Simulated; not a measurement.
# TiC: freezing in a mode, part 2 of 2

Aim: for TiC, freeze in mode 7 at growing amplitude.

DFT PBE, scalar-relativistic, plane waves, PAW.

### Step 13. Changed: ecutwfc 25.7 Ry, xc_grid 2

input.yaml

```yaml
crystal:
  lattice:
    - [0.0, -2.1664615256, -2.1664615256]
    - [0.0, 2.1664615256, -2.1664615256]
    - [4.3329230512, 0.0, 0.0]
  atoms:
    - { symbol: Ti, position: [0.5101344464, 0.4898655536, 0.5] }
    - { symbol: Ti, position: [1.0101344464, 0.9898655536, 0.0] }
    - { symbol: C, position: [0.4596115606, 0.5403884394, 0.0] }
    - { symbol: C, position: [-0.0403884394, 0.0403884394, 0.5] }
basis:
  ecutwfc: "25.7 Ry"
  xc_grid: 2
kpoints:
  mp_grid: { grid: [20, 20, 14] }
hamiltonian:
  xc: pbe
scf:
  occupations: { method: gaussian, width: 0.15 }
output:
  forces: true
  eigenvalues: true
  stress: true
```

The run is started by

```console
dft run input.yaml --threads 2 --pin off --max-ram 5120MiB --backend cpu --events-out ev --progress --plain --runs-dir out
```

The program printed, shortened:

```text
Warning: basis.ecutwfc = 349.6663132609458 eV is below the records' recommended 420 eV, and the density's cutoff is lower with it unless basis.ecutrho_ratio is high enough to keep the records' density cutoff: compare with a run at a higher cutoff
Warning: RAYON_NUM_THREADS=2 ignored (pool sized by the plan → 2); use --threads N
[...]
Pseudopotentials: kind: paw
Pseudopotential: Ti, paw, valence charge 12, recommended cutoff 420 eV (normal), Ti.paw
Pseudopotential: C, paw, valence charge 4, recommended cutoff 420 eV (normal), C.paw
Functional definition: PBE
[...]
Crystal: 4 atoms, lattice volume = 40.674 Å³
Basis set: ecut = 349.6663132609458 eV, 609 PW (Γ), exchange–correlation on 40×40×54 points (8 copies of the dense FFT grid, shifted against one another)
Bands: 20, of which v1, the nominal top of the filled ones, is band 16 counted from 1 (15 counted from 0)
Symmetry: 8 space group operations
Space group: I4mm (ITA 107), of the structure as read, at distance tolerance 3.4e-5 Å
[...]
SCF converged after 6 iterations
Free energy (F): -5504.026460 eV
[...]
E sigma→0 (E₀):  -5504.024828 eV
Entropy (-TS):   -0.003264 eV (-0.816 meV/atom)
Fermi energy:    14.710611 eV
[...]
--- Forces (eV/Å), atoms counted from 1 ---
  atom   1  Ti     0.00000000     2.20369278    -0.00000000
  atom   2  Ti     0.00000000     2.20369278    -0.00000000
  atom   3  C     -0.00000000    -2.20367367    -0.00000000
  atom   4  C     -0.00000000    -2.20367367    -0.00000000
[...]
--- Stress (GPa, compression-positive) ---
        0.928234       0.000000       0.000000
        0.000000      16.025877       0.000000
        0.000000       0.000000       0.924057
  P = ⅓ Tr σ = 5.9594 GPa (59.594 kbar)
--- Band table (eV; the first three rows and the last of 888) ---
  k-point 0: bands = ["-41.8560", "-41.7582", "-18.3403", "-18.0736", "-18.0683", "-17.9017", "-17.9016", "-17.8980", "2.3264", "4.6302", "11.2397", "12.2209", "14.3655", "14.4744", "14.4745", "14.6621", "15.3885", "15.6673", "16.4183", "17.4067"]
[...]
```

Run time: 18 s. Hardware: 2 threads of Intel Xeon Platinum 8488C (Sapphire Rapids), shared host; peak memory 0.88 GiB.

```
    run     ending   energy change  pressure (GPa)  gap (eV)  force (eV/Å)  cycles  time
step 12  converged               0             5.9      0.00          2.20       6  24 s
variant  converged  +18.4 meV/atom             6.0      0.00          2.20       6  18 s
```

Changing the cutoff and numerical grids moves the energy by +18.4 meV/atom. The log warns that the cutoff is under what these potentials recommend, so the shift holds truncation error. The variant is not converged in its settings.

### Step 14. Point x = 0.125 Å

input.yaml

```yaml
crystal:
  lattice:
    - [0.0, -2.1664615256, -2.1664615256]
    - [0.0, 2.1664615256, -2.1664615256]
    - [4.3329230512, 0.0, 0.0]
  atoms:
    - { symbol: Ti, position: [0.5072388903, 0.4927611097, 0.5] }
    - { symbol: Ti, position: [1.0072388903, 0.9927611097, 0.0] }
    - { symbol: C, position: [0.4711511147, 0.5288488853, 0.0] }
    - { symbol: C, position: [-0.0288488853, 0.0288488853, 0.5] }
basis:
  ecutwfc: 420
kpoints:
  mp_grid: { grid: [20, 20, 14] }
hamiltonian:
  xc: pbe
scf:
  occupations: { method: gaussian, width: 0.15 }
output:
  forces: true
  stress: true
  eigenvalues: true
```

The run is started by

```console
dft run input.yaml --threads 2 --pin off --max-ram 5120MiB --backend cpu --events-out ev --progress --plain --runs-dir out
```

The program printed, shortened:

```text
Warning: RAYON_NUM_THREADS=2 ignored (pool sized by the plan → 2); use --threads N
[...]
Pseudopotentials: kind: paw
Pseudopotential: Ti, paw, valence charge 12, recommended cutoff 420 eV (normal), Ti.paw
Pseudopotential: C, paw, valence charge 4, recommended cutoff 420 eV (normal), C.paw
Functional definition: PBE
[...]
Crystal: 4 atoms, lattice volume = 40.674 Å³
Basis set: ecut = 420 eV, 799 PW (Γ), exchange–correlation on 48×48×60 points (8 copies of the dense FFT grid, shifted against one another)
Bands: 20, of which v1, the nominal top of the filled ones, is band 16 counted from 1 (15 counted from 0)
Symmetry: 8 space group operations
Space group: I4mm (ITA 107), of the structure as read, at distance tolerance 3.4e-5 Å
k-points: 888 of 5600 (time reversal used)
[...]
SCF converged after 6 iterations
Free energy (F): -5504.325684 eV
[...]
E sigma→0 (E₀):  -5504.323745 eV
Entropy (-TS):   -0.003879 eV (-0.970 meV/atom)
Fermi energy:    14.740035 eV
[...]
--- Forces (eV/Å), atoms counted from 1 ---
  atom   1  Ti    -0.00000000     1.43466634     0.00000000
  atom   2  Ti    -0.00000000     1.43466634     0.00000000
  atom   3  C      0.00000000    -1.43465660     0.00000000
  atom   4  C      0.00000000    -1.43465660     0.00000000
[...]
--- Stress (GPa, compression-positive) ---
        0.537933       0.000000       0.000000
        0.000000       7.722016       0.000000
        0.000000      -0.000000       0.543106
  P = ⅓ Tr σ = 2.9344 GPa (29.344 kbar)
--- Band table (eV; the first three rows and the last of 888) ---
  k-point 0: bands = ["-41.8639", "-41.7663", "-18.3429", "-18.0729", "-18.0720", "-17.9057", "-17.9055", "-17.9000", "2.3073", "4.6004", "11.2406", "12.5519", "14.4875", "14.8043", "14.8045", "15.1069", "15.2450", "15.3794", "16.4058", "16.9977"]
[...]
```

Wall time 18 s (2 threads of Intel Xeon Platinum 8488C (Sapphire Rapids), shared host); peak memory 1 GiB.

### Step 15. Variant: n_extra_bands 4

input.yaml, as its differences from that of step 14:

```diff
@@ -18,5 +18,6 @@
   occupations: { method: gaussian, width: 0.15 }
+  n_extra_bands: 4
 output:
   forces: true
+  eigenvalues: true
   stress: true
-  eigenvalues: true
```

The run is started by

```console
dft run input.yaml --threads 2 --pin off --max-ram 5120MiB --backend cpu --events-out ev --progress --plain --runs-dir out
```

The program printed, shortened:

```text
Warning: RAYON_NUM_THREADS=2 ignored (pool sized by the plan → 2); use --threads N
scf.n_extra_bands = 4 over 16 filled bands (N_el = 32.0): the run solves 20 bands
[...]
Pseudopotentials: kind: paw
Pseudopotential: Ti, paw, valence charge 12, recommended cutoff 420 eV (normal), Ti.paw
Pseudopotential: C, paw, valence charge 4, recommended cutoff 420 eV (normal), C.paw
Functional definition: PBE
[...]
Crystal: 4 atoms, lattice volume = 40.674 Å³
Basis set: ecut = 420 eV, 799 PW (Γ), exchange–correlation on 48×48×60 points (8 copies of the dense FFT grid, shifted against one another)
Bands: 20, of which v1, the nominal top of the filled ones, is band 16 counted from 1 (15 counted from 0)
Symmetry: 8 space group operations
Space group: I4mm (ITA 107), of the structure as read, at distance tolerance 3.4e-5 Å
k-points: 888 of 5600 (time reversal used)
[...]
SCF converged after 6 iterations
Free energy (F): -5504.325684 eV
[...]
E sigma→0 (E₀):  -5504.323745 eV
Entropy (-TS):   -0.003879 eV (-0.970 meV/atom)
Fermi energy:    14.740035 eV
[...]
--- Forces (eV/Å), atoms counted from 1 ---
  atom   1  Ti    -0.00000000     1.43466634     0.00000000
  atom   2  Ti    -0.00000000     1.43466634     0.00000000
  atom   3  C      0.00000000    -1.43465660     0.00000000
  atom   4  C      0.00000000    -1.43465660     0.00000000
[...]
--- Stress (GPa, compression-positive) ---
        0.537933       0.000000       0.000000
        0.000000       7.722016       0.000000
        0.000000      -0.000000       0.543106
  P = ⅓ Tr σ = 2.9344 GPa (29.344 kbar)
--- Band table (eV; the first three rows and the last of 888) ---
  k-point 0: bands = ["-41.8639", "-41.7663", "-18.3429", "-18.0729", "-18.0720", "-17.9057", "-17.9055", "-17.9000", "2.3073", "4.6004", "11.2406", "12.5519", "14.4875", "14.8043", "14.8045", "15.1069", "15.2450", "15.3794", "16.4058", "16.9977"]
[...]
```

Run time: 18 s. Hardware: 2 threads of Intel Xeon Platinum 8488C (Sapphire Rapids), shared host; peak memory 1 GiB.

```
    run     ending  energy change  pressure (GPa)  gap (eV)  force (eV/Å)  cycles  time
step 14  converged              0             2.9      0.00          1.43       6  18 s
variant  converged   0.0 meV/atom             2.9      0.00          1.43       6  18 s
```

The changed keys (n_extra_bands) make no visible difference here (energy 0.0 meV/atom).

### Step 16. Point x = 0.075 Å

input.yaml

```yaml
crystal:
  lattice:
    - [0.0, -2.1664615256, -2.1664615256]
    - [0.0, 2.1664615256, -2.1664615256]
    - [4.3329230512, 0.0, 0.0]
  atoms:
    - { symbol: Ti, position: [0.5043433342, 0.4956566658, 0.5] }
    - { symbol: Ti, position: [1.0043433342, 0.9956566658, 0.0] }
    - { symbol: C, position: [0.4826906688, 0.5173093312, 0.0] }
    - { symbol: C, position: [-0.0173093312, 0.0173093312, 0.5] }
basis:
  ecutwfc: 420
kpoints:
  mp_grid: { grid: [20, 20, 14] }
hamiltonian:
  xc: pbe
scf:
  occupations: { method: gaussian, width: 0.15 }
output:
  forces: true
  stress: true
  eigenvalues: true
```

The run is started by

```console
dft run input.yaml --threads 2 --pin off --max-ram 5120MiB --backend cpu --events-out ev --progress --plain --runs-dir out
```

The program printed, shortened:

```text
[...]
SCF converged after 6 iterations
Free energy (F): -5504.466897 eV
[...]
E sigma→0 (E₀):  -5504.463740 eV
Entropy (-TS):   -0.006314 eV (-1.579 meV/atom)
Fermi energy:    14.712907 eV
[...]
--- Forces (eV/Å), atoms counted from 1 ---
  atom   1  Ti     0.00000000     0.84617640     0.00000000
  atom   2  Ti     0.00000000     0.84617640     0.00000000
  atom   3  C      0.00000000    -0.84616807     0.00000000
  atom   4  C      0.00000000    -0.84616807     0.00000000
[...]
--- Stress (GPa, compression-positive) ---
        0.269947       0.000000       0.000000
        0.000000       2.644705      -0.000000
        0.000000       0.000000       0.234608
  P = ⅓ Tr σ = 1.0498 GPa (10.498 kbar)
--- Band table (eV; the first three rows and the last of 888) ---
  k-point 0: bands = ["-41.8704", "-41.7730", "-18.3440", "-18.0757", "-18.0743", "-17.9079", "-17.9078", "-17.9047", "2.2897", "4.5753", "11.2434", "12.8441", "14.5803", "14.8917", "15.1117", "15.1118", "15.3756", "15.5876", "16.4006", "16.6397"]
[...]
```

It took 17 s on 2 threads of Intel Xeon Platinum 8488C (Sapphire Rapids), shared host; peak memory 1 GiB.

### Step 17. Changed: ecutrho_ratio 12, occupations.method tetrahedron_uncorrected, width left out

input.yaml, as its differences from that of step 16:

```diff
@@ -12,2 +12,3 @@
   ecutwfc: 420
+  ecutrho_ratio: 12
 kpoints:
@@ -17,6 +18,6 @@
 scf:
-  occupations: { method: gaussian, width: 0.15 }
+  occupations: { method: tetrahedron_uncorrected }
 output:
   forces: true
+  eigenvalues: true
   stress: true
-  eigenvalues: true
```

The run is started by

```console
dft run input.yaml --threads 2 --pin off --max-ram 5120MiB --backend cpu --events-out ev --progress --plain --runs-dir out
```

The program printed, shortened:

```text
Warning: RAYON_NUM_THREADS=2 ignored (pool sized by the plan → 2); use --threads N
[...]
Pseudopotentials: kind: paw
Pseudopotential: Ti, paw, valence charge 12, recommended cutoff 420 eV (normal), Ti.paw
Pseudopotential: C, paw, valence charge 4, recommended cutoff 420 eV (normal), C.paw
Functional definition: PBE
[...]
Crystal: 4 atoms, lattice volume = 40.674 Å³
Basis set: ecut = 420 eV, 799 PW (Γ), exchange–correlation on 72×72×108 points (8 copies of the dense FFT grid, shifted against one another)
Bands: 20, of which v1, the nominal top of the filled ones, is band 16 counted from 1 (15 counted from 0)
Symmetry: 8 space group operations
Space group: I4mm (ITA 107), of the structure as read, at distance tolerance 3.4e-5 Å
k-points: 888 of 5600 (time reversal used)
[...]
SCF converged after 6 iterations
Free energy (F): -5504.459515 eV
[...]
E sigma→0 (E₀):  -5504.459515 eV
Entropy (-TS):   -0.000013 eV (-0.003 meV/atom)
Fermi energy:    14.736395 eV
[...]
--- Forces (eV/Å), atoms counted from 1 ---
  atom   1  Ti     0.00000000     0.83164713    -0.00000000
  atom   2  Ti     0.00000000     0.83164713    -0.00000000
  atom   3  C      0.00000000    -0.83162964     0.00000000
  atom   4  C      0.00000000    -0.83162964     0.00000000
[...]
--- Stress (GPa, compression-positive) ---
        0.211018       0.000000       0.000000
        0.000000       2.668185      -0.000000
        0.000000       0.000000       0.263274
  P = ⅓ Tr σ = 1.0475 GPa (10.475 kbar)
--- Band table (eV; the first three rows and the last of 888) ---
  k-point 0: bands = ["-41.8694", "-41.7720", "-18.3433", "-18.0749", "-18.0731", "-17.9072", "-17.9069", "-17.9035", "2.2898", "4.5755", "11.2434", "12.8447", "14.5807", "14.8917", "15.1123", "15.1125", "15.3759", "15.5884", "16.4011", "16.6397"]
[...]
```

Run time: 18 s. Hardware: 2 threads of Intel Xeon Platinum 8488C (Sapphire Rapids), shared host; peak memory 1.1 GiB.

```
    run     ending        energy change  pressure (GPa)  gap (eV)  force (eV/Å)  cycles  time
step 16  converged                    0             1.0      0.00          0.85       6  17 s
variant  converged  +1.1 meV/atom (σ→0)             1.0      0.00          0.83       6  18 s
```

Changing the numerical grids and smearing moves the energy by +1.1 meV/atom (σ→0 values).

### Step 18. At x = 0.025 Å

input.yaml

```yaml
crystal:
  lattice:
    - [0.0, -2.1664615256, -2.1664615256]
    - [0.0, 2.1664615256, -2.1664615256]
    - [4.3329230512, 0.0, 0.0]
  atoms:
    - { symbol: Ti, position: [0.5014477781, 0.4985522219, 0.5] }
    - { symbol: Ti, position: [1.0014477781, 0.9985522219, 0.0] }
    - { symbol: C, position: [0.4942302229, 0.5057697771, 0.0] }
    - { symbol: C, position: [-0.0057697771, 0.0057697771, 0.5] }
basis:
  ecutwfc: 420
kpoints:
  mp_grid: { grid: [20, 20, 14] }
hamiltonian:
  xc: pbe
scf:
  occupations: { method: gaussian, width: 0.15 }
output:
  forces: true
  stress: true
  eigenvalues: true
```

The run is started by

```console
dft run input.yaml --threads 2 --pin off --max-ram 5120MiB --backend cpu --events-out ev --progress --plain --runs-dir out
```

The program printed, shortened:

```text
[...]
SCF converged after 6 iterations
Free energy (F): -5504.538417 eV
[...]
E sigma→0 (E₀):  -5504.535205 eV
Entropy (-TS):   -0.006425 eV (-1.606 meV/atom)
Fermi energy:    14.682112 eV
[...]
--- Forces (eV/Å), atoms counted from 1 ---
  atom   1  Ti    -0.00000000     0.28952529    -0.00000000
  atom   2  Ti    -0.00000000     0.28952529    -0.00000000
  atom   3  C      0.00000000    -0.28952236    -0.00000000
  atom   4  C      0.00000000    -0.28952236    -0.00000000
[...]
--- Stress (GPa, compression-positive) ---
        0.056276       0.000000       0.000000
        0.000000       0.291051       0.000000
        0.000000       0.000000       0.024153
  P = ⅓ Tr σ = 0.1238 GPa (1.238 kbar)
--- Band table (eV; the first three rows and the last of 888) ---
  k-point 0: bands = ["-41.8739", "-41.7767", "-18.3444", "-18.0770", "-18.0768", "-17.9089", "-17.9088", "-17.9084", "2.2814", "4.5633", "11.2456", "13.0363", "14.6314", "14.6696", "15.3377", "15.3379", "15.3742", "16.1021", "16.3888", "16.3890"]
[...]
```

It took 17 s on 2 threads of Intel Xeon Platinum 8488C (Sapphire Rapids), shared host; peak memory 0.98 GiB.

### Step 19. Changed: xc_grid 1, preconditioner none

input.yaml, as its differences from that of step 18:

```diff
@@ -12,2 +12,3 @@
   ecutwfc: 420
+  xc_grid: 1
 kpoints:
@@ -18,5 +19,6 @@
   occupations: { method: gaussian, width: 0.15 }
+  mixing: { preconditioner: none }
 output:
   forces: true
+  eigenvalues: true
   stress: true
-  eigenvalues: true
```

The run is started by

```console
dft run input.yaml --threads 2 --pin off --max-ram 5120MiB --backend cpu --events-out ev --progress --plain --runs-dir out
```

The program printed, shortened:

```text
Warning: RAYON_NUM_THREADS=2 ignored (pool sized by the plan → 2); use --threads N
[...]
Pseudopotentials: kind: paw
Pseudopotential: Ti, paw, valence charge 12, recommended cutoff 420 eV (normal), Ti.paw
Pseudopotential: C, paw, valence charge 4, recommended cutoff 420 eV (normal), C.paw
Functional definition: PBE
[...]
Crystal: 4 atoms, lattice volume = 40.674 Å³
Basis set: ecut = 420 eV, 799 PW (Γ)
Bands: 20, of which v1, the nominal top of the filled ones, is band 16 counted from 1 (15 counted from 0)
Symmetry: 8 space group operations
Space group: I4mm (ITA 107), of the structure as read, at distance tolerance 3.4e-5 Å
k-points: 888 of 5600 (time reversal used)
[...]
SCF iter   1: F=—  HF=-5504.539158 eV  |F-HF|=—  |Δ(HF+E_count)|=         —  Δρ=3.69e-3  dr2=3.81e-3  ethr=1.77e-3  ⟨swp⟩=4.7  Hψ=67037  notcnv=0
[...]
SCF iter   6: F=-5504.538448 eV  HF=-5504.538448 eV  |F-HF|=1.96e-10  |Δ(HF+E_count)|=   6.75e-8  Δρ=3.03e-6  dr2=1.60e-9  ethr=3.13e-10  ⟨swp⟩=4.4  Hψ=57742  notcnv=0
[...]
SCF converged after 6 iterations
Free energy (F): -5504.538448 eV
[...]
E sigma→0 (E₀):  -5504.535236 eV
Entropy (-TS):   -0.006426 eV (-1.606 meV/atom)
Fermi energy:    14.682094 eV
[...]
--- Forces (eV/Å), atoms counted from 1 ---
  atom   1  Ti     0.00000000     0.28952024     0.00000000
  atom   2  Ti     0.00000000     0.28952024     0.00000000
  atom   3  C      0.00000000    -0.28951363    -0.00000000
  atom   4  C      0.00000000    -0.28951363    -0.00000000
[...]
--- Stress (GPa, compression-positive) ---
        0.060252       0.000000       0.000000
        0.000000       0.290624       0.000000
        0.000000       0.000000       0.023732
  P = ⅓ Tr σ = 0.1249 GPa (1.249 kbar)
--- Band table (eV; the first three rows and the last of 888) ---
  k-point 0: bands = ["-41.8739", "-41.7767", "-18.3444", "-18.0770", "-18.0768", "-17.9089", "-17.9088", "-17.9084", "2.2813", "4.5633", "11.2455", "13.0362", "14.6314", "14.6696", "15.3377", "15.3378", "15.3742", "16.1021", "16.3887", "16.3890"]
[...]
```

Run time: 18 s. Hardware: 2 threads of Intel Xeon Platinum 8488C (Sapphire Rapids), shared host; peak memory 0.97 GiB.

```
    run     ending  energy change  pressure (GPa)  gap (eV)  force (eV/Å)  cycles  time
step 18  converged              0             0.1      0.00          0.29       6  17 s
variant  converged   0.0 meV/atom             0.1      0.00          0.29       6  18 s
```

Changing the numerical grids and mixing leaves the energy as it was (0.0 meV/atom).

### Step 20. Results of the scan

Collected from the runs (energy zero: the undisturbed cell):

```
 x (Å)  ΔE (meV/cell)  force along the mode (eV/Å)  pressure (GPa)
-0.200          598.5                        6.604             7.8
-0.100          142.1                        2.810             1.9
 0.000            0.0                        0.000             0.0
 0.025            9.1                       -0.724             0.1
 0.050           36.1                       -1.436             0.5
 0.075           80.6                       -2.117             1.0
 0.125          221.8                       -3.589             2.9
 0.150          322.6                       -4.496             4.3
 0.175          447.4                       -5.500             5.9
```

Not run, since symmetry makes them alike: 0.200 repeats -0.200, -0.150 repeats 0.150, 0.100 repeats -0.100, -0.050 repeats 0.050. Energy, pressure and gap are the same there.

### Step 21. What came out

The summary covers parts 1 to 2.

| quantity | value |
| --- | --- |
| harmonic wavenumber of the mode | 512 cm⁻¹ |
| the same from the force at an amplitude of 0.025 Å | 512 cm⁻¹ |
| step 5, run with starting moments (against step 4) | refused |
| step 10, run with mp_grid.grid [1, 1, 1] (against step 9) | converged, 10 SCF cycles; not a sound result |
| step 13, run with ecutwfc 25.7 Ry, xc_grid 2 (against step 12) | +18.4 meV/atom |
| step 15, run with n_extra_bands 4 (against step 14) | 0.0 meV/atom |
| step 17, run with ecutrho_ratio 12, occupations.method tetrahedron_uncorrected, width left out (against step 16) | +1.1 meV/atom |
| step 19, run with xc_grid 1, preconditioner none (against step 18) | 0.0 meV/atom |

**Reading.** The force at the smallest amplitude gives 512 cm⁻¹ against 512 cm⁻¹ from the phonon run, so the curve is close to a parabola there. No sampled point lies below the undisturbed cell.
